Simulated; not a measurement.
# CdHgSe2 under changes of volume

One of the cells (29.328 Å³/atom); the others are scaled copies at fixed shape and fractional positions:

```
Hg Cd Se
1.0
     4.36423    0.00000    0.00000
     0.00000    4.36423    0.00000
     0.00000    0.00000    6.15924
Hg Cd Se
1 1 2
Direct
  0.00000 0.00000 0.00000
  0.50000 0.50000 0.50000
  0.50000 0.00000 0.74699
  0.00000 0.50000 0.25301
```

The cell comes from a database or a generator and needn't be the stable form of this composition.

```yaml
Program: an electronic-structure code
Functional: r2SCAN
Potentials_or_basis: built-in PAW
Cutoff: "500 eV (not typed: the program's choice for these potentials)"
k_mesh: 6 × 6 × 5
Occupations: fermi-dirac, width 0.05 eV
Spin: no spin polarisation
```

| volume (Å³/atom) | energy over the lowest point (meV/atom) | pressure (GPa) | largest force (eV/Å) |
| --- | --- | --- | --- |
| 27.568 | 15.93 | 3.3 | 0.009 |
| 28.155 | 6.20 | 2.0 | 0.005 |
| 28.741 | 1.06 | 0.8 | 0.003 |
| 29.328 | 0.00 | -0.2 | 0.001 |
| 29.915 | 2.57 | -1.2 | 0.001 |
| 30.501 | ? | ? | ? |
| 31.088 | 17.06 | -2.7 | 0.002 |

Q: What does the run at 30.501 Å³/atom give?

A: Energy over the lowest point 8.38 meV/atom; pressure -2.0 GPa; largest force 0.001 eV/Å.

Worked out: A Birch-Murnaghan fit of order 3 (a polynomial in V^(-2/3)) to the other rows has its minimum at 29.20 Å³/atom with B0 = V·E''(V) = 51 GPa and B' = 4.8 at fixed shape and positions, which overstates the stiffness. It gives 8.37 meV/atom at 30.501 Å³/atom, against the run's 8.38, and -dE/dV = -2.0 GPa, against -2.0.

Energies are extrapolated to zero smearing.

Caveats: the PAW data sets come from PBE, with cores solved anew for the run's functional, which leaves a small shift of forces and pressure.

Time and hardware: 7 timed runs behind this (r2SCAN single point; inputs of 4 atoms) took 13 to 18 s of wall time each (median 16 s), on 2 threads of Arm Neoverse V2. Launch command: `dft run input.yaml --threads 2 --pin off --max-ram 5632MiB --backend cpu --events-out ev --progress --plain --runs-dir out`. The hosts were shared, so the times are rough. The program was a development build.
